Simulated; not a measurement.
# CH₉BGeSi: trial inputs and their diagnosis

Aim: try 3 inputs for CH₉BGeSi as typed, read how each ends, and find what has to change.

Method: the settings change from run to run; program: unnamed code, Gaussian basis.

### 1 The molecule

The geometry comes from an earlier relaxation with PBE0-D4 in a triple-zeta def2 set; it is a stationary point, not always the lowest conformer.

SMILES `[BH2][GeH2][SiH2]C`, 13 atoms, charge 0, spin multiplicity 1.

Atoms are counted from 1 here; the program's logs count them from 0.

Bond lengths: B1–Ge2 2.037 Å, B1–H5 1.195 Å, B1–H6 1.195 Å, Ge2–Si3 2.398 Å, Ge2–H7 1.542 Å, Ge2–H8 1.540 Å, Si3–C4 1.875 Å, Si3–H9 1.490 Å, Si3–H10 1.490 Å, C4–H11 1.092 Å, C4–H12 1.092 Å, C4–H13 1.092 Å. Angles: Ge2–B1–H5 120.6°, Ge2–B1–H6 120.8°, H5–B1–H6 118.4°, B1–Ge2–Si3 105.9°, B1–Ge2–H7 113.6°, B1–Ge2–H8 114.2°, Si3–Ge2–H7 106.6°, Si3–Ge2–H8 107.9°, H7–Ge2–H8 108.2°, Ge2–Si3–C4 111.2°, Ge2–Si3–H9 109.0°, Ge2–Si3–H10 108.3°, C4–Si3–H9 110.3°, C4–Si3–H10 110.4°, H9–Si3–H10 107.6°, Si3–C4–H11 111.0°, Si3–C4–H12 110.7°, Si3–C4–H13 110.7° and more.

As a file:

```xyz
13
CH9BGeSi
B    -1.5068    1.8438   -0.1890
Ge    0.4388    1.4082   -0.6089
Si    0.9568   -0.5674    0.6483
C    -0.0737   -2.0252    0.0747
H    -2.3925    1.3095   -0.7883
H    -1.7900    2.5645    0.7208
H     0.6884    1.0652   -2.0915
H     1.4349    2.5071   -0.1946
H     0.7138   -0.2999    2.0936
H     2.4081   -0.8607    0.4828
H    -1.1387   -1.8327    0.2218
H     0.0912   -2.2201   -0.9872
H     0.1901   -2.9270    0.6321
```

### 2 Attempt 1

Contents of in.yaml:

```yaml
crystal:
  periodic: [false, false, false]
  atoms:
    - {symbol: B, position_ang: [-1.633645, 1.790920, -0.270451]}
    - {symbol: Ge, position_ang: [0.470063, 1.519610, -0.580291]}
    - {symbol: Si, position_ang: [1.294741, -0.542479, 0.741248]}
    - {symbol: C, position_ang: [-0.462542, -1.787188, 0.368015]}
    - {symbol: H, position_ang: [-2.313764, 1.632521, -1.083701]}
    - {symbol: H, position_ang: [-1.952383, 2.362078, 0.745591]}
    - {symbol: H, position_ang: [0.389887, 1.058518, -2.186104]}
    - {symbol: H, position_ang: [1.526886, 2.741714, -0.243213]}
    - {symbol: H, position_ang: [0.735383, -0.660667, 2.069101]}
    - {symbol: H, position_ang: [2.376396, -0.780729, 0.406438]}
    - {symbol: H, position_ang: [-1.209260, -2.210302, 0.033171]}
    - {symbol: H, position_ang: [0.110037, -2.217586, -0.923350]}
    - {symbol: H, position_ang: [0.286328, -2.821142, 0.710664]}
basis:
  gaussian: {orbitals: def2-TZVP, final_grid: {core_spheres: 1, valence_spheres: 1, degree: 3}}
hamiltonian: {xc: {name: wB97M-V}}
output: {forces: true}
```

Run with:

```console
$ dft run in.yaml --threads 4 --pin off --events-out ev --progress --plain --max-ram 10444MiB
```

Output, shortened:

```text
Functional definition: wB97M-V
  name "wB97M-V"
  cite "Mardirossian & Head-Gordon, J. Chem. Phys. 144, 214110 (2016) doi:10.1063/1.4952647"
  cite "Becke, J. Chem. Phys. 107, 8554 (1997) doi:10.1063/1.475007"
  cite "Vydrov & Van Voorhis, J. Chem. Phys. 133, 244103 (2010) doi:10.1063/1.3521275"
  # Of w^i u^j: cxij and so on, Table III.
[...]
  gx(w, u) = 1 - cx + cx01*u + cx10*w
  gss(w, u) = css00 + css04*u^4 + css10*w + css20*w^2 + css43*w^4*u^3
  gos(w, u) = cos00 + cos10*w + (cos20 + cos21*u)*w^2 + (cos60 + cos61*u)*w^6
[...]
      + integral(e_c_pw_mod_opposite_spin*gos(b97_w_opposite, b97_u_opposite)) + vv10(b, c)
1383 factors; their error is unknown
386 factors; integrals over basis functions are off by at most 1.4e-5 eV
[...]
mean field -66271.15352912 eV, -2435.4199719938 hartree, gradient 6.0e-5 eV, S^2 0.000000; 0 other end points of the search recorded, 0 dependent functions left out
[...]
reference -66271.15393263 eV, -2435.4199868227 hartree; 33, 33 occupied and 168, 168 virtual orbitals, 1383 factors
Total energy: -66271.15393263 eV, -2435.4199868227 hartree
Atom 0 at    -1.633645     1.790920    -0.270451 Å, force     2.036699     3.173275     4.147698 eV/Å
Atom 1 at     0.470063     1.519610    -0.580291 Å, force    -1.699006    -0.231085    -4.370738 eV/Å
Atom 2 at     1.294741    -0.542479     0.741248 Å, force   -22.675764     0.103161     3.090635 eV/Å
Atom 3 at    -0.462542    -1.787188     0.368015 Å, force    18.716176    -1.855697     1.002690 eV/Å
Atom 4 at    -2.313764     1.632521    -1.083701 Å, force    -0.753256    -1.415811    -0.241587 eV/Å
Atom 5 at    -1.952383     2.362078     0.745591 Å, force     0.638503    -1.694913    -2.494302 eV/Å
Atom 6 at     0.389887     1.058518    -2.186104 Å, force     1.223030     1.225039     5.226390 eV/Å
Atom 7 at     1.526886     2.741714    -0.243213 Å, force     0.211962    -1.614707    -1.099581 eV/Å
Atom 8 at     0.735383    -0.660667     2.069101 Å, force     1.551257     0.903435    -0.215691 eV/Å
Atom 9 at     2.376396    -0.780729     0.406438 Å, force    15.625568    -1.150965    -3.939753 eV/Å
Atom 10 at    -1.209260    -2.210302     0.033171 Å, force    -7.563007    -4.185081    -4.557386 eV/Å
Atom 11 at     0.110037    -2.217586    -0.923350 Å, force    -2.210893     2.036074     3.776720 eV/Å
Atom 12 at     0.286328    -2.821142     0.710664 Å, force    -5.101269     4.707277    -0.325095 eV/Å
Dipole moment:     0.320700     0.386032     0.118423 e Å
```

Wall time 10 s (4 threads of Intel Xeon 6975P-C, shared host); peak memory 0.71 GiB.

Diagnosis: It ended without an error, which proves nothing about the input. The integration grid is far too coarse. Its coordinates are also moved off the relaxed structure (shortest distance 0.92 Å, against 1.09 Å), and have to be restored too. Its energy carries the error of the grid. Fix: drop final_grid and take the default grid.

### 3 Attempt 2

Contents of in.yaml:

```yaml
crystal:
  periodic: [false, false, false]
  atoms:
    - {symbol: B, position_ang: [-1.506775, 1.843756, -0.189044]}
    - {symbol: Ge, position_ang: [0.438807, 1.408170, -0.608869]}
    - {symbol: Si, position_ang: [0.956847, -0.567404, 0.648253]}
    - {symbol: C, position_ang: [-0.073748, -2.025214, 0.074730]}
    - {symbol: H, position_ang: [-2.392512, 1.309543, -0.788258]}
    - {symbol: H, position_ang: [-1.790033, 2.564505, 0.720772]}
    - {symbol: H, position_ang: [0.688381, 1.065160, -2.091460]}
    - {symbol: H, position_ang: [1.434930, 2.507132, -0.194574]}
    - {symbol: H, position_ang: [0.713755, -0.299887, 2.093624]}
    - {symbol: H, position_ang: [2.408134, -0.860724, 0.482806]}
    - {symbol: H, position_ang: [-1.138692, -1.832666, 0.221797]}
    - {symbol: H, position_ang: [0.091175, -2.220093, -0.987197]}
    - {symbol: H, position_ang: [0.190134, -2.926977, 0.632119]}
basis:
  gaussian: {orbitals: def2-SVPD}
magnetization: {spin_polarized: true, initial_magnetization: 8}
hamiltonian: {xc: {name: HSE06}, dispersion: d3bj}
```

Launched as before.

Output, shortened:

```text
Functional definition: HSE06
  name "HSE06"
  cite "Heyd, Scuseria & Ernzerhof, J. Chem. Phys. 118, 8207 (2003) doi:10.1063/1.1564060"
  cite "Krukau, Vydrov, Izmaylov & Scuseria, J. Chem. Phys. 125, 224106 (2006) doi:10.1063/1.2404663"
  cite "Heyd & Scuseria, J. Chem. Phys. 120, 7274 (2004) doi:10.1063/1.1668634"
  cite "Ernzerhof & Perdew, J. Chem. Phys. 109, 3313 (1998) doi:10.1063/1.476928"
  cite "Perdew, Burke & Ernzerhof, Phys. Rev. Lett. 77, 3865 (1996) doi:10.1103/PhysRevLett.77.3865"
  parent pbe
[...]
  # The whole range is PBE's own exchange, as in plane waves. The composition of these papers is wPBEh.
[...]
1593 factors; their error is unknown
225 factors; integrals over basis functions are off by at most 3.6e-7 eV
[...]
mean field -66206.51789134 eV, -2433.0446561173 hartree, gradient 7.6e-6 eV, S^2 20.013939; 10 other end points of the search recorded, 0 dependent functions left out
reference -66206.51797580 eV, -2433.0446592210 hartree; 37, 29 occupied and 137, 145 virtual orbitals, 1593 factors
Total energy: -66206.72804263 eV, -2433.0523790345 hartree
```

Run time: 25 s. Hardware: 4 threads of Intel Xeon 6975P-C, shared host; peak memory 1.1 GiB.

Diagnosis: It ended without an error, which proves nothing about the input. The spin is set far too high for this molecule. It asks for 8 unpaired electrons; the ground state has 0. Its energy belongs to an excited spin state, not the ground state. To mend it, set initial_magnetization back to that of the ground state.

### 4 Attempt 3

Contents of in.yaml:

```yaml
crystal:
  periodic: [false, false, false]
  atoms:
    - {symbol: B, position_ang: [-1.506775, 1.843756, -0.189044]}
    - {symbol: Ge, position_ang: [0.438807, 1.408170, -0.608869]}
    - {symbol: Si, position_ang: [0.956847, -0.567404, 0.648253]}
    - {symbol: C, position_ang: [-0.073748, -2.025214, 0.074730]}
    - {symbol: D, position_ang: [-2.392512, 1.309543, -0.788258]}
    - {symbol: H, position_ang: [-1.790033, 2.564505, 0.720772]}
    - {symbol: H, position_ang: [0.688381, 1.065160, -2.091460]}
    - {symbol: H, position_ang: [1.434930, 2.507132, -0.194574]}
    - {symbol: H, position_ang: [0.713755, -0.299887, 2.093624]}
    - {symbol: H, position_ang: [2.408134, -0.860724, 0.482806]}
    - {symbol: H, position_ang: [-1.138692, -1.832666, 0.221797]}
    - {symbol: H, position_ang: [0.091175, -2.220093, -0.987197]}
    - {symbol: H, position_ang: [0.190134, -2.926977, 0.632119]}
basis:
  gaussian: {orbitals: def2-mTZVP}
hamiltonian: {xc: {name: B2GP-PLYP}}
```

Launched as before.

Output:

```text
Error: YAML parse error: error: line 8 column 16: `D` is not an element symbol (H … Og, case-exact)
  --> <input>:8:16
   |
 6 |     - {symbol: Si, position_ang: [0.956847, -0.567404, 0.648253]}
 7 |     - {symbol: C, position_ang: [-0.073748, -2.025214, 0.074730]}
 8 |     - {symbol: D, position_ang: [-2.392512, 1.309543, -0.788258]}
   |                ^ `D` is not an element symbol (H … Og, case-exact)
 9 |     - {symbol: H, position_ang: [-1.790033, 2.564505, 0.720772]}
10 |     - {symbol: H, position_ang: [0.688381, 1.065160, -2.091460]}
   |
```

Wall time 0.05 s (4 threads of Intel Xeon 6975P-C, shared host).

Diagnosis: Refused before any calculation. An element symbol is wrong. Fix: correct the symbol.

### 5 Summary

| attempt | level | ended | cause | time |
| --- | --- | --- | --- | --- |
| 1 | wB97M-V/def2-TZVP | converged | the integration grid is far too coarse | 10 s |
| 2 | HSE06/def2-SVPD | converged | the spin is set far too high for this molecule | 25 s |
| 3 | B2GP-PLYP/def2-mTZVP | refused | an element symbol is wrong | 0.05 s |

In words: 2 converged, 1 refused. A refusal costs next to no computing time. The dangerous case is the input that converges on a wrong geometry, charge, spin, basis or grid: often only a look at the input shows it.
